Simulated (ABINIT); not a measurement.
The system is BaO.

```
Ba O
1.0
     0.00000    2.75000    2.75000
     2.75000    0.00000    2.75000
     2.75000    2.75000    0.00000
Ba O
1 1
Direct
  0.00000 0.00000 0.00000
  0.50000 0.50000 0.50000
```

Base run:

```yaml
Program: ABINIT 10.8.3 (patched build)
Functional: PBE
Potentials_or_basis: JTH PAW PBE v2.0
Cutoff: 626 eV
k_mesh: 8 × 8 × 8
Occupations: fermi-dirac, width 0.05 eV
Spin: no spin polarisation
```

Its results: band gap on the k mesh 1.92 eV, direct; pressure 4.4 GPa.

Q: The run is repeated on the same cell with these changes: spin from no spin polarisation to spin-orbit coupling, no magnetisation. What comes out?

A: Band gap on the k mesh 1.86 eV, direct; pressure 4.4 GPa.


Caveats: this set's barium file shifts pressures by 1.5 GPa and gaps by 0.1 eV against other sets; spin-orbit coupling is left out, which moves the levels of the heavy elements (some runs).

Wall-clock times with 2 atoms in the input: PBE band structure, 52 s; PBE band structure with spin-orbit coupling, 3.9 min. They ran on one thread of Arm Neoverse V2. The times give a sense of scale, and aren't a controlled comparison. The hosts were shared with other jobs, which can slow a run.
